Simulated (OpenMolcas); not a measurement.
**CHBrF2 (bromodifluoromethane), step by step**

We compute a single-point energy (HF/ANO-RCC-VDZ), then the energy (CASSCF(8,8)/ANO-RCC-VDZ), then the energy (CASPT2(8,8)/ANO-RCC-VDZ) of CHBrF2 (bromodifluoromethane). 

The results are computed with OpenMolcas 26.06.

**What was measured.**

From NIST CCCBDB, for the gas: dipole moment 1.5 D.

How close the calculation comes is told below.

### Step 1. Starting point

CHBrF2 has 5 atoms, charge 0, and is taken as a singlet. SMILES: `FC(F)Br`. Geometry: relaxed at PBE0-D4/def2-TZVP.

Bond lengths: F1–C2 1.332 Å, C2–F3 1.332 Å, C2–Br4 1.938 Å, C2–H5 1.090 Å. Angles: F1–C2–F3 108.5°, F1–C2–Br4 109.7°, F3–C2–Br4 109.7°, F1–C2–H5 110.3°, F3–C2–H5 110.3°, Br4–C2–H5 108.2°.

### Step 2. A single-point energy at HF/ANO-RCC-VDZ (DKH2) (run 1)

step1.input

```
* CHBrF2 Hartree-Fock
&GATEWAY
Coord
5
angstrom
F        0.174340      -0.623850       1.201130
C        0.141760       0.019230       0.034970
F        0.707870      -0.753840      -0.890480
Br      -1.695370       0.389750      -0.456680
H        0.671400       0.968700       0.111060
Basis
ANO-RCC-VDZ
Group
NoSym
&SEWARD
&SCF
PrOrbitals
1 1
```

Command:

```console
$ export MOLCAS_MEM=1860
$ pymolcas step1.input > step1.log
```

The program printed:

```text
--- Start Module: gateway ---
[...]
--- Stop Module: gateway /rc=_RC_ALL_IS_WELL_ ---
--- Start Module: seward ---
[...]
      Basis functions           51
--- Stop Module: seward /rc=_RC_ALL_IS_WELL_ ---
[...]
--- Start Module: scf ---
[...]
       Convergence after  11 Iterations
[...]
::    Total SCF energy                              -2841.7990123962
[...]
      Total spin, S                                     0.0000000000
[...]
      Total electronic charge=   60.000000
      Total            charge=   -0.000000
[...]
      Dipole Moment (debye):
      Origin of the operator (angstrom)=   -0.8825    0.0446   -0.2279
                   X=  3.0908E-01               Y=  2.1676E+00               Z= -5.5818E-02           Total=  2.1903E+00
      Quadrupole Moment (debye*angstrom):
[...]
--- Stop Module: scf /rc=_RC_ALL_IS_WELL_ ---
[...]
```

It took 4.2 s on 1 thread of Arm Neoverse V2, shared host; peak memory 0.41 GiB.

### Step 3. The energy at CASSCF(8,8)/ANO-RCC-VDZ (DKH2) (run 2)

step2.inp

```
&GATEWAY
 Coord
 5
 angstrom
 F        0.174340      -0.623850       1.201130
 C        0.141760       0.019230       0.034970
 F        0.707870      -0.753840      -0.890480
 Br      -1.695370       0.389750      -0.456680
 H        0.671400       0.968700       0.111060
 Basis = ANO-RCC-VDZ
 Group = NoSym

&SEWARD

&RASSCF
 FileOrb = $CurrDir/step1.ScfOrb
 Spin = 1
 Nactel = 8 0 0
 Inactive = 26
 Ras2 = 8
 OrbListing = Nothing
 OrbAppear = Compact
```

Command:

```console
$ export MOLCAS_MEM=1860
$ pymolcas step2.inp > step2.log
```

The program printed:

```text
--- Start Module: gateway ---
[...]
--- Stop Module: gateway /rc=_RC_ALL_IS_WELL_ ---
--- Start Module: seward ---
[...]
      Basis functions           51
--- Stop Module: seward /rc=_RC_ALL_IS_WELL_ ---
[...]
--- Start Module: rasscf ---
[...]
      Number of active orbitals                  8
[...]
      Spin quantum number                      0.0
[...]
      Active orbitals                            8
[...]
      Number of CSFs                          1764
[...]
      Number of root(s) required                 1
[...]
      Convergence after 33 iterations
[...]
      printout of CI-coefficients larger than  0.05 for root  1
      energy=   -2841.903797
      conf/sym  11111111     Coeff  Weight
             1  22220000   0.97060 0.94207
            48  u22d2000  -0.05684 0.00323
            63  22020020  -0.06404 0.00410
            86  u2d200ud  -0.08115 0.00658
            90  20220200  -0.11794 0.01391
      Natural orbitals and occupation numbers for root  1
      sym 1:   1.971626   1.958980   1.970812   1.979886   0.022247   0.041796   0.026035   0.028618
      ************************************************************************************************************************
      *                                                    Final results                                                     *
[...]
::    RASSCF root number  1 Total energy:  -2841.90379662
[...]
      Total electronic charge=   60.000000
      Total            charge=   -0.000000
[...]
      Dipole Moment (debye):
      Origin of the operator (angstrom)=   -0.8825    0.0446   -0.2279
                   X=  2.7932E-01               Y=  1.9899E+00               Z= -5.2373E-02           Total=  2.0101E+00
      Quadrupole Moment (debye*angstrom):
[...]
--- Stop Module: rasscf /rc=_RC_ALL_IS_WELL_ ---
[...]
```

Run time: 6.3 s. Hardware: 1 thread of Arm Neoverse V2, shared host; peak memory 0.41 GiB.

### Step 4. A single-point energy at CASPT2(8,8)/ANO-RCC-VDZ (DKH2, ipea shift 0.25 Eh, pt2 variant SS) (run 3)

step3.input

```
* CHBrF2 CASPT2
&GATEWAY
Coord
5
angstrom
F        0.174340      -0.623850       1.201130
C        0.141760       0.019230       0.034970
F        0.707870      -0.753840      -0.890480
Br      -1.695370       0.389750      -0.456680
H        0.671400       0.968700       0.111060
Basis=ANO-RCC-VDZ
Group=NoSym
&SEWARD
&RASSCF
FileOrb=$CurrDir/step2.RasOrb
Spin=1
Nactel=8 0 0
Inactive=26
Ras2=8
OrbListing=Nothing
OrbAppear=Compact
&CASPT2
Imaginary=0.2
```

Command:

```console
$ export MOLCAS_MEM=1860
$ pymolcas step3.input > step3.log
```

The program printed:

```text
--- Start Module: gateway ---
[...]
--- Stop Module: gateway /rc=_RC_ALL_IS_WELL_ ---
[...]
      Basis functions           51
[...]
--- Start Module: rasscf ---
[...]
      Number of active orbitals                  8
[...]
      Spin quantum number                      0.0
[...]
      Active orbitals                            8
[...]
      Number of CSFs                          1764
[...]
      Number of root(s) required                 1
[...]
      Convergence after  6 iterations
[...]
      printout of CI-coefficients larger than  0.05 for root  1
      energy=   -2841.903797
      conf/sym  11111111     Coeff  Weight
             1  22220000  -0.97060 0.94207
            48  u22d2000   0.05684 0.00323
            63  22020020   0.06404 0.00410
            86  u2d200ud   0.08115 0.00659
            90  20220200   0.11795 0.01391
      Natural orbitals and occupation numbers for root  1
      sym 1:   1.971625   1.958980   1.970813   1.979886   0.022247   0.041796   0.026036   0.028617
      ************************************************************************************************************************
      *                                                    Final results                                                     *
[...]
::    RASSCF root number  1 Total energy:  -2841.90379662
[...]
      Total electronic charge=   60.000000
      Total            charge=   -0.000000
[...]
      Dipole Moment (debye):
      Origin of the operator (angstrom)=   -0.8825    0.0446   -0.2279
                   X=  2.7927E-01               Y=  1.9899E+00               Z= -5.2387E-02           Total=  2.0101E+00
      Quadrupole Moment (debye*angstrom):
[...]
--- Stop Module: rasscf /rc=_RC_ALL_IS_WELL_ ---
[...]
--- Start Module: caspt2 ---
[...]
      E2 (Variational):          -0.2524338453
      Total energy:           -2842.1562304655
[...]
      Reference weight:           0.92344
[...]
::    CASPT2 Root  1     Total energy:  -2842.15623047
[...]
--- Stop Module: caspt2 /rc=_RC_ALL_IS_WELL_ ---
[...]
```

Wall time 5.4 s (1 thread of Arm Neoverse V2, shared host); peak memory 0.41 GiB.

### Step 5. Outcome

| quantity | value |
| --- | --- |
| run 1, HF/ANO-RCC-VDZ: total energy | -2841.79901 Eh |
| run 1, HF/ANO-RCC-VDZ: dipole moment | 2.19 D |
| run 1, HF/ANO-RCC-VDZ: HOMO energy | -12.41 eV |
| run 1, HF/ANO-RCC-VDZ: LUMO energy | 2.28 eV |
| run 1, HF/ANO-RCC-VDZ: HOMO–LUMO gap | 14.69 eV |
| run 2, CASSCF(8,8)/ANO-RCC-VDZ: total energy | -2841.90380 Eh |
| run 2, CASSCF(8,8)/ANO-RCC-VDZ: dipole moment (CASSCF density) | 2.01 D |
| run 3, CASPT2(8,8)/ANO-RCC-VDZ: total energy | -2842.15623 Eh |
| run 3, CASPT2(8,8)/ANO-RCC-VDZ: dipole moment (CASSCF density) | 2.01 D |

Mulliken charges (run 1, HF/ANO-RCC-VDZ) run from -0.30 on F1 to +0.36 on C2. At HF/ANO-RCC-VDZ: The measured dipole moment is 1.50 D (NIST CCCBDB); the computed value is 0.69 D (46 %) too high. Mulliken charges (run 2, CASSCF(8,8)/ANO-RCC-VDZ) run from -0.28 on F1 to +0.38 on C2; they depend strongly on the basis.
